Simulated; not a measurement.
# C₁₂H₁₃NSi: single points with varied inputs, part 2 of 2

Gaussian basis; the settings change from run to run.

**8. MP2/def2-SVP**

Set apart from the defaults: correlated electrons set to all, high accuracy, the search for lower states set to full.

File in.yaml:

```yaml
crystal:
  periodic: [false, false, false]
  atoms:
    - {symbol: Si, position_ang: [-2.106406, -1.198863, 1.130479]}
    - {symbol: N, position_ang: [-0.743079, -0.457064, 0.335195]}
    - {symbol: C, position_ang: [-0.912184, 0.622813, -0.541826]}
    - {symbol: C, position_ang: [-2.106024, 1.347057, -0.547955]}
    - {symbol: C, position_ang: [-2.301419, 2.381878, -1.447494]}
    - {symbol: C, position_ang: [-1.309203, 2.729960, -2.349724]}
    - {symbol: C, position_ang: [-0.117103, 2.019387, -2.341903]}
    - {symbol: C, position_ang: [0.083816, 0.976391, -1.455951]}
    - {symbol: C, position_ang: [0.574565, -0.857983, 0.677402]}
    - {symbol: C, position_ang: [1.451603, 0.048492, 1.268324]}
    - {symbol: C, position_ang: [2.732070, -0.345031, 1.615290]}
    - {symbol: C, position_ang: [3.149917, -1.650014, 1.390141]}
    - {symbol: C, position_ang: [2.278338, -2.555308, 0.806174]}
    - {symbol: C, position_ang: [0.999693, -2.160039, 0.442274]}
    - {symbol: H, position_ang: [-1.598883, -2.425557, 1.784872]}
    - {symbol: H, position_ang: [-3.156635, -1.520017, 0.130959]}
    - {symbol: H, position_ang: [-2.712967, -0.313561, 2.164350]}
    - {symbol: H, position_ang: [-2.887457, 1.115913, 0.168697]}
    - {symbol: H, position_ang: [-3.237918, 2.927829, -1.429950]}
    - {symbol: H, position_ang: [-1.460697, 3.544162, -3.047824]}
    - {symbol: H, position_ang: [0.669888, 2.273625, -3.043241]}
    - {symbol: H, position_ang: [1.014980, 0.424282, -1.471751]}
    - {symbol: H, position_ang: [1.118079, 1.064181, 1.447496]}
    - {symbol: H, position_ang: [3.405423, 0.369285, 2.075336]}
    - {symbol: H, position_ang: [4.150975, -1.957761, 1.668294]}
    - {symbol: H, position_ang: [2.596466, -3.574752, 0.620057]}
    - {symbol: H, position_ang: [0.322463, -2.859602, -0.034121]}
basis:
  gaussian: {orbitals: def2-SVP}
hamiltonian: {xc: {name: HF}}
correlation: {method: mp2, electrons: all}
accuracy: high
scf: {lower_state_search: full}
output: {forces: true}
```

Started as:

```console
dft run in.yaml --threads 11 --pin off --events-out ev --progress --plain --max-ram 120832MiB --backend cpu
```

Log, shortened:

```text
Functional definition: HF
  name "HF"
  cite "Fock, Z. Phys. 61, 126 (1930) doi:10.1007/BF01340294"
  parent pbe
[...]
6642 factors; integrals over basis functions are off by at most 4.1e-8 eV
[...]
mean field -21902.83845455 eV, -804.9144669274 hartree, gradient 2.1e-8 eV, S^2 0.000000; 0 other end points of the search recorded, 0 dependent functions left out; unrestricted orbitals would lower it
[...]
reference -21902.83845455 eV, -804.9144669274 hartree; 53, 53 occupied and 212, 212 virtual orbitals, 6642 factors
second order -50.96826989 eV of doubles, -0.00000000 eV of singles
[...]
Total energy: -21953.80672444 eV, -806.7875162984 hartree
Atom 0 at    -2.106406    -1.198863     1.130479 Å, force    -0.426799    -0.250579     0.277122 eV/Å
Atom 1 at    -0.743079    -0.457064     0.335195 Å, force     0.181318    -0.021306    -0.044451 eV/Å
[...]
Atom 17 at    -2.887457     1.115913     0.168697 Å, force    -0.168931    -0.010264     0.142120 eV/Å
Atom 18 at    -3.237918     2.927829    -1.429950 Å, force    -0.246053     0.142631     0.005783 eV/Å
Atom 19 at    -1.460697     3.544162    -3.047824 Å, force    -0.038821     0.212073    -0.183617 eV/Å
Atom 20 at     0.669888     2.273625    -3.043241 Å, force     0.207221     0.067235    -0.183060 eV/Å
Atom 21 at     1.014980     0.424282    -1.471751 Å, force     0.237280    -0.161180    -0.011357 eV/Å
Atom 22 at     1.118079     1.064181     1.447496 Å, force    -0.105509     0.265381     0.057550 eV/Å
Atom 23 at     3.405423     0.369285     2.075336 Å, force     0.177264     0.185180     0.120275 eV/Å
Atom 24 at     4.150975    -1.957761     1.668294 Å, force     0.259563    -0.079754     0.072883 eV/Å
Atom 25 at     2.596466    -3.574752     0.620057 Å, force     0.083366    -0.265010    -0.047729 eV/Å
Atom 26 at     0.322463    -2.859602    -0.034121 Å, force    -0.169935    -0.167653    -0.134094 eV/Å
Dipole moment:     0.144439    -0.054985     0.050949 e Å
```

Run time: 46 s. Hardware: 11 threads of AMD EPYC 7R13, shared host; peak memory 3.6 GiB.

Largest force 0.567 eV/Å, dipole 0.78 D.

**9. BHLYP/x2c-TZVPPall**

Options: atoms shaken by 0.15 Å, density fitting with def2-universal-jkfit, D4 dispersion.

File in.yaml:

```yaml
crystal:
  periodic: [false, false, false]
  atoms:
    - {symbol: Si, position_ang: [-2.414527, -1.044244, 0.984223]}
    - {symbol: N, position_ang: [-0.988607, -0.326756, 0.398515]}
    - {symbol: C, position_ang: [-0.951500, 0.718910, -0.527155]}
    - {symbol: C, position_ang: [-2.329217, 1.234249, -0.976671]}
    - {symbol: C, position_ang: [-2.314198, 2.463295, -1.353565]}
    - {symbol: C, position_ang: [-1.472743, 2.601682, -2.443802]}
    - {symbol: C, position_ang: [-0.148359, 1.977933, -2.358258]}
    - {symbol: C, position_ang: [-0.234959, 0.989272, -1.384619]}
    - {symbol: C, position_ang: [0.624636, -0.659291, 0.842535]}
    - {symbol: C, position_ang: [1.617670, 0.109293, 1.369822]}
    - {symbol: C, position_ang: [2.641755, -0.250859, 1.576842]}
    - {symbol: C, position_ang: [2.999357, -1.556349, 1.346974]}
    - {symbol: C, position_ang: [2.215326, -2.467362, 0.861532]}
    - {symbol: C, position_ang: [0.955906, -2.203905, 0.344149]}
    - {symbol: H, position_ang: [-1.589173, -2.233432, 1.776082]}
    - {symbol: H, position_ang: [-3.182500, -1.571369, 0.085903]}
    - {symbol: H, position_ang: [-2.754162, -0.446472, 2.191984]}
    - {symbol: H, position_ang: [-2.659633, 0.983177, 0.270102]}
    - {symbol: H, position_ang: [-3.192106, 2.702891, -1.342558]}
    - {symbol: H, position_ang: [-1.661117, 3.608452, -3.090337]}
    - {symbol: H, position_ang: [0.889165, 2.219283, -3.247966]}
    - {symbol: H, position_ang: [1.121381, 0.622822, -1.229431]}
    - {symbol: H, position_ang: [1.224314, 1.103980, 1.518640]}
    - {symbol: H, position_ang: [3.434486, 0.367321, 1.825291]}
    - {symbol: H, position_ang: [4.104511, -1.968287, 1.998312]}
    - {symbol: H, position_ang: [2.886974, -3.599122, 0.569125]}
    - {symbol: H, position_ang: [0.357111, -2.447664, -0.104148]}
basis:
  gaussian: {orbitals: x2c-TZVPPall, fitting: {mean_field: def2-universal-jkfit}}
hamiltonian: {xc: {name: BHLYP}, dispersion: d4}
```

Started as:

```console
dft run in.yaml --threads 11 --pin off --events-out ev --progress --plain --max-ram 120832MiB --backend cuda --devices 0, --max-vram 75GiB
```

Log:

```text
Functional definition: BHLYP
  name "BHLYP"
  cite "Becke, J. Chem. Phys. 98, 1372 (1993) doi:10.1063/1.464304"
  cite "Becke, Phys. Rev. A 38, 3098 (1988) doi:10.1103/PhysRevA.38.3098"
  cite "Lee, Yang & Parr, Phys. Rev. B 37, 785 (1988) doi:10.1103/PhysRevB.37.785"
  parameter a = 0.5
  exchange = (1 - a)*b88_x + a*exact_x
  correlation = lyp_c
1339 factors; integrals over basis functions are off by at most 1.1e0 eV
mean field evaluation 1: about -22000.2426 eV, gradient 9.1e1 eV
mean field evaluation 2: about -21998.6002 eV, gradient 9.4e1 eV
mean field evaluation 4: about -22019.7733 eV, gradient 8.3e0 eV
mean field evaluation 8: about -22019.9387 eV, gradient 1.9e-1 eV
mean field evaluation 16: about -22019.9388 eV, gradient 3.0e-4 eV
mean field -22019.93884061 eV, -809.2178267417 hartree, gradient 5.0e-5 eV, S^2 0.000000; 0 other end points of the search recorded, 0 dependent functions left out
reference -22019.93914705 eV, -809.2178380033 hartree; 53, 53 occupied and 574, 574 virtual orbitals, 1339 factors
Total energy: -22021.11416447 eV, -809.2610190969 hartree
Relativity: scalar
```

Run time: 2.4 s. Hardware: 1 × H100 with 11 threads of AMD EPYC 7R13, shared host.

**10. rPW86-PBE/STO-3G**

Options: D3(BJ) with three-body dispersion, high accuracy.

File in.yaml:

```yaml
crystal:
  periodic: [false, false, false]
  atoms:
    - {symbol: Si, position_ang: [-2.106406, -1.198863, 1.130479]}
    - {symbol: N, position_ang: [-0.743079, -0.457064, 0.335195]}
    - {symbol: C, position_ang: [-0.912184, 0.622813, -0.541826]}
    - {symbol: C, position_ang: [-2.106024, 1.347057, -0.547955]}
    - {symbol: C, position_ang: [-2.301419, 2.381878, -1.447494]}
    - {symbol: C, position_ang: [-1.309203, 2.729960, -2.349724]}
    - {symbol: C, position_ang: [-0.117103, 2.019387, -2.341903]}
    - {symbol: C, position_ang: [0.083816, 0.976391, -1.455951]}
    - {symbol: C, position_ang: [0.574565, -0.857983, 0.677402]}
    - {symbol: C, position_ang: [1.451603, 0.048492, 1.268324]}
    - {symbol: C, position_ang: [2.732070, -0.345031, 1.615290]}
    - {symbol: C, position_ang: [3.149917, -1.650014, 1.390141]}
    - {symbol: C, position_ang: [2.278338, -2.555308, 0.806174]}
    - {symbol: C, position_ang: [0.999693, -2.160039, 0.442274]}
    - {symbol: H, position_ang: [-1.598883, -2.425557, 1.784872]}
    - {symbol: H, position_ang: [-3.156635, -1.520017, 0.130959]}
    - {symbol: H, position_ang: [-2.712967, -0.313561, 2.164350]}
    - {symbol: H, position_ang: [-2.887457, 1.115913, 0.168697]}
    - {symbol: H, position_ang: [-3.237918, 2.927829, -1.429950]}
    - {symbol: H, position_ang: [-1.460697, 3.544162, -3.047824]}
    - {symbol: H, position_ang: [0.669888, 2.273625, -3.043241]}
    - {symbol: H, position_ang: [1.014980, 0.424282, -1.471751]}
    - {symbol: H, position_ang: [1.118079, 1.064181, 1.447496]}
    - {symbol: H, position_ang: [3.405423, 0.369285, 2.075336]}
    - {symbol: H, position_ang: [4.150975, -1.957761, 1.668294]}
    - {symbol: H, position_ang: [2.596466, -3.574752, 0.620057]}
    - {symbol: H, position_ang: [0.322463, -2.859602, -0.034121]}
basis:
  gaussian: {orbitals: STO-3G}
hamiltonian: {xc: {name: rPW86-PBE}, dispersion: d3bjatm}
accuracy: high
output: {forces: true}
```

Started as:

```console
dft run in.yaml --threads 11 --pin off --events-out ev --progress --plain --max-ram 120832MiB --backend cpu
```

Log, shortened:

```text
Functional definition: rPW86-PBE
  name "rPW86-PBE"
  cite "Murray, Lee & Langreth, J. Chem. Theory Comput. 5, 2754 (2009) doi:10.1021/ct900365q"
  cite "Perdew, Burke & Ernzerhof, Phys. Rev. Lett. 77, 3865 (1996) doi:10.1103/PhysRevLett.77.3865"
  parent pbe
[...]
2136 factors; integrals over basis functions are off by at most 2.4e-8 eV
[...]
mean field -21796.99352255 eV, -801.0247374207 hartree, gradient 9.7e-8 eV, S^2 0.000000; 0 other end points of the search recorded, 0 dependent functions left out
[...]
reference -21796.99353907 eV, -801.0247380278 hartree; 53, 53 occupied and 34, 34 virtual orbitals, 2136 factors
Total energy: -21797.98323829 eV, -801.0611088036 hartree
Atom 0 at    -2.106406    -1.198863     1.130479 Å, force    -1.559703    -0.934562     0.880789 eV/Å
Atom 1 at    -0.743079    -0.457064     0.335195 Å, force    -0.866269    -0.432306     0.260967 eV/Å
[...]
Atom 17 at    -2.887457     1.115913     0.168697 Å, force    -0.490890    -0.187859     0.440890 eV/Å
Atom 18 at    -3.237918     2.927829    -1.429950 Å, force    -0.708445     0.420607     0.012115 eV/Å
Atom 19 at    -1.460697     3.544162    -3.047824 Å, force    -0.110092     0.593530    -0.518957 eV/Å
Atom 20 at     0.669888     2.273625    -3.043241 Å, force     0.589816     0.198564    -0.534696 eV/Å
Atom 21 at     1.014980     0.424282    -1.471751 Å, force     0.670441    -0.428129     0.018706 eV/Å
Atom 22 at     1.118079     1.064181     1.447496 Å, force    -0.244974     0.763472     0.122535 eV/Å
Atom 23 at     3.405423     0.369285     2.075336 Å, force     0.523865     0.538931     0.353025 eV/Å
Atom 24 at     4.150975    -1.957761     1.668294 Å, force     0.756454    -0.231539     0.212139 eV/Å
Atom 25 at     2.596466    -3.574752     0.620057 Å, force     0.254429    -0.778712    -0.147501 eV/Å
Atom 26 at     0.322463    -2.859602    -0.034121 Å, force    -0.493052    -0.544836    -0.327319 eV/Å
Dipole moment:    -0.038509    -0.222918     0.222963 e Å
```

Wall time 5.5 s (11 threads of AMD EPYC 7R13, shared host).

Largest force 2.020 eV/Å, dipole 1.53 D.

**11. The runs in one table**

```csv
level,charge,multiplicity,geometry,functions,energy (eV),time
PBE0-DH/aug-cc-pVDZ,0,1,relaxed,443,-22003.730,7.5 s
r2SCAN50/cc-pVTZ,0,1,shaken,606,-22008.164,3.2 s
B2PLYP/aug-cc-pVDZ,0,1,relaxed,443,-22006.762,16 s
HSE06/cc-pVTZ-DK,0,1,relaxed,606,-22029.630,3.8 s
HF/aug-cc-pVDZ,0,3,relaxed,443,-21913.742,4.9 s
wB97/def2-TZVPD,0,1,relaxed,641,-22025.766,4.7 s
MP2/def2-SVP,0,1,relaxed,265,-21953.807,46 s
BHLYP/x2c-TZVPPall,0,1,shaken,627,-22021.114,2.4 s
rPW86-PBE/STO-3G,0,1,relaxed,87,-21797.983,5.5 s
```

**12. Outcome**

This closing draws on all 2 parts.

| quantity | value |
| --- | --- |
| runs | 9 |
| quickest | BHLYP/x2c-TZVPPall, 2.4 s |
| slowest | MP2/def2-SVP, 46 s |
| spread of total energies, same state and geometry | 231.6 eV |
| dipole, same state and geometry | 0.74 to 1.53 D |

Run time spans a factor of 19, from BHLYP/x2c-TZVPPall to MP2/def2-SVP. The jobs differ in tasks and options as well as level. Total energies at one charge and spin differ by 232 eV between levels, so only differences within one level mean anything. Some of these runs are scalar-relativistic and others not, which shifts the totals of all-electron atoms past neon by eV; core potentials, where a basis has them, take the core out of the total altogether. At the PBE0-D4/def2-TZVP geometry and in the same state, runs without warnings or point charges leave forces up to 2.02 eV/Å (rPW86-PBE/STO-3G), against 27.7 eV/Å where the atoms were moved. At that geometry and state the dipole changes by 106 % between the lowest and highest value.
